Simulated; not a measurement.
# C2H6AlN: one molecule under many settings

How do the results and run time of C2H6AlN respond when the settings are drawn wide?

Program: an electronic-structure code, Gaussian basis. Level of theory: the settings change from run to run. These are calculated values, not measurements.

## 1. The relaxed structure

The geometry comes from an earlier relaxation with PBE0-D4 in a triple-zeta def2 set; it is a stationary point, not always the lowest conformer.

SMILES `C[N]1[CH2][AlH]1`, 10 atoms, charge 0, spin multiplicity 1.

Atoms are counted from 1 here; the program's logs count them from 0.

Bond lengths: C1–N2 1.423 Å, C1–H5 1.093 Å, C1–H6 1.100 Å, C1–H7 1.100 Å, N2–C3 1.502 Å, N2–Al4 1.723 Å, C3–Al4 1.916 Å, C3–H8 1.096 Å, C3–H9 1.096 Å, Al4–H10 1.572 Å. Angles: N2–C1–H5 110.4°, N2–C1–H6 111.7°, N2–C1–H7 111.7°, H5–C1–H6 107.9°, H5–C1–H7 107.9°, H6–C1–H7 107.1°, C1–N2–C3 120.5°, C1–N2–Al4 167.0°, C3–N2–Al4 72.5°, N2–C3–Al4 59.1°, N2–C3–H8 114.6°, N2–C3–H9 114.6°, Al4–C3–H8 123.3°, Al4–C3–H9 123.3°, H8–C3–H9 110.4°, N2–Al4–C3 48.4°, N2–Al4–H10 145.6°, C3–Al4–H10 166.0°.

## 2. CCSD/6-31++G**

Set apart from the defaults: correlated electrons set to all.

File in.yaml:

```yaml
crystal:
  periodic: [false, false, false]
  atoms:
    - {symbol: C, position_ang: [-1.301474, 0.407431, -0.334307]}
    - {symbol: N, position_ang: [0.071132, 0.032142, -0.311605]}
    - {symbol: C, position_ang: [0.728840, -0.370378, 0.976908]}
    - {symbol: Al, position_ang: [1.713053, -0.349723, -0.666837]}
    - {symbol: H, position_ang: [-1.608513, 0.667323, -1.350815]}
    - {symbol: H, position_ang: [-1.951151, -0.407195, 0.017447]}
    - {symbol: H, position_ang: [-1.495510, 1.276976, 0.310417]}
    - {symbol: H, position_ang: [0.790638, 0.427290, 1.725316]}
    - {symbol: H, position_ang: [0.327682, -1.285253, 1.426661]}
    - {symbol: H, position_ang: [2.808303, -0.449713, -1.790186]}
basis:
  gaussian: {orbitals: "6-31++G**"}
hamiltonian: {xc: {name: HF}}
correlation: {method: ccsd, electrons: all}
```

Launch:

```sh
$ dft run in.yaml --threads 2 --pin off --events-out ev --progress --plain --max-ram 4352MiB
```

The program printed:

```text
Functional definition: HF
  name "HF"
  cite "Fock, Z. Phys. 61, 126 (1930) doi:10.1007/BF01340294"
  parent pbe
  exchange = exact_x
  correlation = 0
1037 factors; integrals over basis functions are off by at most 1.1e-3 eV
mean field evaluation 1: about -10212.5438 eV, gradient 4.7e1 eV
mean field evaluation 2: about -10212.6221 eV, gradient 4.7e1 eV
mean field evaluation 4: about -10218.4917 eV, gradient 5.0e0 eV
mean field evaluation 8: about -10218.5884 eV, gradient 8.3e-2 eV
mean field evaluation 16: about -10215.8193 eV, gradient 3.4e1 eV
mean field -10218.58842370 eV, -375.5261981631 hartree, gradient 1.8e-6 eV, S^2 0.000000; 0 other end points of the search recorded, 0 dependent functions left out
reference -10218.58842370 eV, -375.5261981631 hartree; 19, 19 occupied and 97, 97 virtual orbitals, 1037 factors
second order -15.04524906 eV of doubles, -0.00000000 eV of singles
cycle   1  -15.51953232 eV  change   -4.7e-1 eV  update   1.0e-1
cycle   2  -15.95939582 eV  change   -4.4e-1 eV  update   3.2e-2
cycle   3  -16.08036398 eV  change   -1.2e-1 eV  update   2.1e-2
cycle   4  -16.07409253 eV  change    6.3e-3 eV  update   7.2e-3
cycle   5  -16.07319332 eV  change    9.0e-4 eV  update   4.2e-3
cycle   6  -16.07382274 eV  change   -6.3e-4 eV  update   1.5e-3
cycle   7  -16.07332864 eV  change    4.9e-4 eV  update   5.9e-4
cycle   8  -16.07335411 eV  change   -2.5e-5 eV  update   1.8e-4
cycle   9  -16.07341188 eV  change   -5.8e-5 eV  update   6.5e-5
cycle  10  -16.07339527 eV  change    1.7e-5 eV  update   2.4e-5
Total energy: -10234.66181898 eV, -376.1168845444 hartree
```

It took 12 s on 2 threads of Arm Neoverse V2, shared host; peak memory 0.77 GiB.

T1 0.013.

## 3. PBEsol/ANO-RCC-VTZP

This run has charge -1, multiplicity 2, atoms shaken by 0.08 Å, the search for lower states set to light.

File in.yaml:

```yaml
crystal:
  periodic: [false, false, false]
  atoms:
    - {symbol: C, position_ang: [-1.286424, 0.442828, -0.323862]}
    - {symbol: N, position_ang: [0.254473, 0.001432, -0.281310]}
    - {symbol: C, position_ang: [0.732199, -0.364147, 0.887590]}
    - {symbol: Al, position_ang: [1.752812, -0.169120, -0.715762]}
    - {symbol: H, position_ang: [-1.604887, 0.572424, -1.190890]}
    - {symbol: H, position_ang: [-2.028710, -0.310841, -0.088279]}
    - {symbol: H, position_ang: [-1.546674, 1.163238, 0.242233]}
    - {symbol: H, position_ang: [0.746349, 0.316276, 1.797147]}
    - {symbol: H, position_ang: [0.343609, -1.314135, 1.443483]}
    - {symbol: H, position_ang: [2.855697, -0.376153, -1.948946]}
basis:
  gaussian: {orbitals: ANO-RCC-VTZP}
total_charge: -1
magnetization: {spin_polarized: true, initial_magnetization: 1}
hamiltonian: {xc: {name: PBEsol}}
scf: {lower_state_search: light}
output: {forces: true}
```

Launched as before.

The program printed, shortened:

```text
Functional definition: PBEsol
  name "PBEsol"
  cite "Perdew et al., Phys. Rev. Lett. 100, 136406 (2008) doi:10.1103/PhysRevLett.100.136406"
  cite "Perdew, Burke & Ernzerhof, Phys. Rev. Lett. 77, 3865 (1996) doi:10.1103/PhysRevLett.77.3865"
  parent pbesol
[...]
1368 factors; their error is unknown
[...]
mean field -10232.32695455 eV, -376.0310798595 hartree, gradient 1.4e-5 eV, S^2 0.753676; 8 other end points of the search recorded, 0 dependent functions left out
[...]
reference -10232.32701585 eV, -376.0310821121 hartree; 20, 19 occupied and 188, 189 virtual orbitals, 1368 factors
Total energy: -10232.32701585 eV, -376.0310821121 hartree
Relativity: scalar
Atom 0 at    -1.286424     0.442828    -0.323862 Å, force     5.983544    -6.988775     2.615969 eV/Å
Atom 1 at     0.254473     0.001432    -0.281310 Å, force   -13.095558     2.569730    -1.845509 eV/Å
Atom 2 at     0.732199    -0.364147     0.887590 Å, force     1.562916    -2.744525     6.494467 eV/Å
Atom 3 at     1.752812    -0.169120    -0.715762 Å, force     8.459660     0.589829    -2.278890 eV/Å
Atom 4 at    -1.604887     0.572424    -1.190890 Å, force    -2.037022     2.028608    -8.634728 eV/Å
Atom 5 at    -2.028710    -0.310841    -0.088279 Å, force     0.235722    -1.485756     0.991401 eV/Å
Atom 6 at    -1.546674     1.163238     0.242233 Å, force    -1.029080     5.861119     4.450259 eV/Å
Atom 7 at     0.746349     0.316276     1.797147 Å, force     0.214616     0.459580    -0.788304 eV/Å
Atom 8 at     0.343609    -1.314135     1.443483 Å, force     0.280490     0.305332    -1.080309 eV/Å
Atom 9 at     2.855697    -0.376153    -1.948946 Å, force    -0.575287    -0.595142     0.075644 eV/Å
Dipole moment:    -0.177674    -0.623025    -0.138269 e Å
```

Run time: 22 s. Hardware: 2 threads of Arm Neoverse V2, shared host; peak memory 0.57 GiB.

Largest force 13.472 eV/Å, ⟨S²⟩ 0.754.

## 4. CAM-B3LYP/6-31++G**

Options: D3(BJ) dispersion, high accuracy, the search for lower states set to off.

File in.yaml:

```yaml
crystal:
  periodic: [false, false, false]
  atoms:
    - {symbol: C, position_ang: [-1.301474, 0.407431, -0.334307]}
    - {symbol: N, position_ang: [0.071132, 0.032142, -0.311605]}
    - {symbol: C, position_ang: [0.728840, -0.370378, 0.976908]}
    - {symbol: Al, position_ang: [1.713053, -0.349723, -0.666837]}
    - {symbol: H, position_ang: [-1.608513, 0.667323, -1.350815]}
    - {symbol: H, position_ang: [-1.951151, -0.407195, 0.017447]}
    - {symbol: H, position_ang: [-1.495510, 1.276976, 0.310417]}
    - {symbol: H, position_ang: [0.790638, 0.427290, 1.725316]}
    - {symbol: H, position_ang: [0.327682, -1.285253, 1.426661]}
    - {symbol: H, position_ang: [2.808303, -0.449713, -1.790186]}
basis:
  gaussian: {orbitals: "6-31++G**"}
hamiltonian: {xc: {name: CAM-B3LYP}, dispersion: d3bj}
accuracy: high
scf: {lower_state_search: off}
```

The command is unchanged.

The program printed, shortened:

```text
Functional definition: CAM-B3LYP
  name "CAM-B3LYP"
  cite "Yanai, Tew & Handy, Chem. Phys. Lett. 393, 51 (2004) doi:10.1016/j.cplett.2004.06.011"
  cite "Iikura, Tsuneda, Yanai & Hirao, J. Chem. Phys. 115, 3540 (2001) doi:10.1063/1.1383587"
  cite "Becke, Phys. Rev. A 38, 3098 (1988) doi:10.1103/PhysRevA.38.3098"
  cite "Lee, Yang & Parr, Phys. Rev. B 37, 785 (1988) doi:10.1103/PhysRevB.37.785"
  cite "Vosko, Wilk & Nusair, Can. J. Phys. 58, 1200 (1980) doi:10.1139/p80-159"
[...]
  # Exact exchange under (alpha + beta erf(omega r))/r, Becke's under what is left of 1/r.
[...]
2511 factors; integrals over basis functions are off by at most 3.8e-9 eV
549 factors; integrals over basis functions are off by at most 2.8e-9 eV
[...]
mean field -10255.18407829 eV, -376.8710636636 hartree, gradient 1.7e-8 eV, S^2 0.000000; 0 other end points of the search recorded, 0 dependent functions left out
reference -10255.18410029 eV, -376.8710644723 hartree; 19, 19 occupied and 97, 97 virtual orbitals, 2511 factors
Total energy: -10255.32337717 eV, -376.8761828030 hartree
Checks for a lower state left out: stability, starts, cluster_reference, orbital_swaps, neighbouring_geometries, increment
```

It took 4.7 s on 2 threads of Arm Neoverse V2, shared host; peak memory 0.46 GiB.

## 5. PBE-QIDH/def2-mTZVP

Set apart from the defaults: a grid of angular degree 11, relativity set to none, the search for lower states set to off.

in.yaml: that of step 4 with these lines changed.

```diff
@@ -14,5 +14,5 @@
 basis:
-  gaussian: {orbitals: "6-31++G**"}
-hamiltonian: {xc: {name: CAM-B3LYP}, dispersion: d3bj}
-accuracy: high
+  gaussian: {orbitals: def2-mTZVP, final_grid: {core_spheres: 5, valence_spheres: 4, degree: 11}}
+hamiltonian: {xc: {name: PBE-QIDH}, pseudopotentials: {relativity: none}}
 scf: {lower_state_search: off}
+output: {forces: true}
```

Same command.

The program printed, shortened:

```text
Functional definition: PBE-QIDH
  name "PBE-QIDH"
  cite "Brémond, Sancho-García, Pérez-Jiménez & Adamo, J. Chem. Phys. 141, 031101 (2014) doi:10.1063/1.4890314"
  cite "Perdew, Burke & Ernzerhof, Phys. Rev. Lett. 77, 3865 (1996) doi:10.1103/PhysRevLett.77.3865"
[...]
917 factors; integrals over basis functions are off by at most 1.1e-3 eV
[...]
mean field -10241.23902220 eV, -376.3585923046 hartree, gradient 5.9e-6 eV, S^2 0.000000; 0 other end points of the search recorded, 0 dependent functions left out
8 core orbitals not correlated: weight in the atoms' cores, before any rotation towards them, 1.000 or more for the frozen orbitals, at most 0.000 for the correlated occupied ones
reference -10241.23903092 eV, -376.3585926251 hartree; 11, 11 occupied and 78, 78 virtual orbitals, 917 factors
second order -15.56993651 eV of doubles, -0.00000000 eV of singles
[...]
Atom 1 at     0.071132     0.032142    -0.311605 Å, force     0.031109    -0.013183     0.027091 eV/Å
Atom 2 at     0.728840    -0.370378     0.976908 Å, force    -0.133146    -0.002292     0.219562 eV/Å
Atom 3 at     1.713053    -0.349723    -0.666837 Å, force     0.038928     0.007110    -0.100757 eV/Å
Atom 4 at    -1.608513     0.667323    -1.350815 Å, force     0.068255    -0.044986     0.152173 eV/Å
Atom 5 at    -1.951151    -0.407195     0.017447 Å, force     0.142650     0.142957    -0.069843 eV/Å
Atom 6 at    -1.495510     1.276976     0.310417 Å, force     0.059308    -0.163900    -0.123303 eV/Å
Atom 7 at     0.790638     0.427290     1.725316 Å, force     0.015064    -0.116804    -0.119585 eV/Å
Atom 8 at     0.327682    -1.285253     1.426661 Å, force     0.080474     0.125290    -0.077499 eV/Å
Atom 9 at     2.808303    -0.449713    -1.790186 Å, force    -0.013867    -0.004792     0.048609 eV/Å
Dipole moment:     0.140523    -0.012431    -0.146321 e Å
Checks for a lower state left out: starts, cluster_reference, orbital_swaps, neighbouring_geometries, increment
```

Wall time 2 s (2 threads of Arm Neoverse V2, shared host).

Largest force 0.300 eV/Å, dipole 0.98 D.

## 6. B3LYP/def2-mTZVPP

Options: multiplicity 3, a grid of angular degree 47, a point charge of 0.50 e beside it.

in.yaml: that of step 5 with these lines changed.

```diff
@@ -14,5 +14,5 @@
 basis:
-  gaussian: {orbitals: def2-mTZVP, final_grid: {core_spheres: 5, valence_spheres: 4, degree: 11}}
-hamiltonian: {xc: {name: PBE-QIDH}, pseudopotentials: {relativity: none}}
-scf: {lower_state_search: off}
+  gaussian: {orbitals: def2-mTZVPP, final_grid: {core_spheres: 20, valence_spheres: 16, degree: 47}, point_charges: [{charge: 0.50, position_ang: [6.619, -0.708, 0.038]}]}
+magnetization: {spin_polarized: true, initial_magnetization: 2}
+hamiltonian: {xc: {name: B3LYP}}
 output: {forces: true}
```

Launched as before.

The program printed, shortened:

```text
Functional definition: B3LYP
  name "B3LYP"
  cite "Stephens, Devlin, Chabalowski & Frisch, J. Phys. Chem. 98, 11623 (1994) doi:10.1021/j100096a001"
  cite "Becke, Phys. Rev. A 38, 3098 (1988) doi:10.1103/PhysRevA.38.3098"
  cite "Lee, Yang & Parr, Phys. Rev. B 37, 785 (1988) doi:10.1103/PhysRevB.37.785"
  cite "Vosko, Wilk & Nusair, Can. J. Phys. 58, 1200 (1980) doi:10.1139/p80-159"
[...]
1052 factors; integrals over basis functions are off by at most 1.0e-3 eV
[...]
mean field -10255.84192580 eV, -376.8952391137 hartree, gradient 3.0e-5 eV, S^2 2.009687; 4 other end points of the search recorded, 0 dependent functions left out
[...]
reference -10255.84218151 eV, -376.8952485109 hartree; 20, 18 occupied and 94, 96 virtual orbitals, 1052 factors
Total energy: -10255.84218151 eV, -376.8952485109 hartree
Atom 0 at    -1.301474     0.407431    -0.334307 Å, force    -0.311849     0.219588    -0.741114 eV/Å
Atom 1 at     0.071132     0.032142    -0.311605 Å, force    -4.611721     0.789605     2.462133 eV/Å
Atom 2 at     0.728840    -0.370378     0.976908 Å, force     0.442966    -0.135874    -0.355165 eV/Å
Atom 3 at     1.713053    -0.349723    -0.666837 Å, force     4.938594    -0.891312    -1.334588 eV/Å
Atom 4 at    -1.608513     0.667323    -1.350815 Å, force     0.025450    -0.010272     0.020901 eV/Å
Atom 5 at    -1.951151    -0.407195     0.017447 Å, force     0.192432    -0.041721     0.127608 eV/Å
Atom 6 at    -1.495510     1.276976     0.310417 Å, force     0.177212    -0.099136     0.119502 eV/Å
Atom 7 at     0.790638     0.427290     1.725316 Å, force    -0.291720     0.084544    -0.211160 eV/Å
Atom 8 at     0.327682    -1.285253     1.426661 Å, force    -0.314105     0.142257    -0.191119 eV/Å
Atom 9 at     2.808303    -0.449713    -1.790186 Å, force    -0.190259    -0.073754     0.129557 eV/Å
Dipole moment:    -1.149526     0.178107     0.343459 e Å
```

Run time: 8.5 s. Hardware: 2 threads of Arm Neoverse V2, shared host.

Largest force 5.287 eV/Å, dipole 5.83 D, ⟨S²⟩ 2.010.

(Continued in part 2 of 2.)
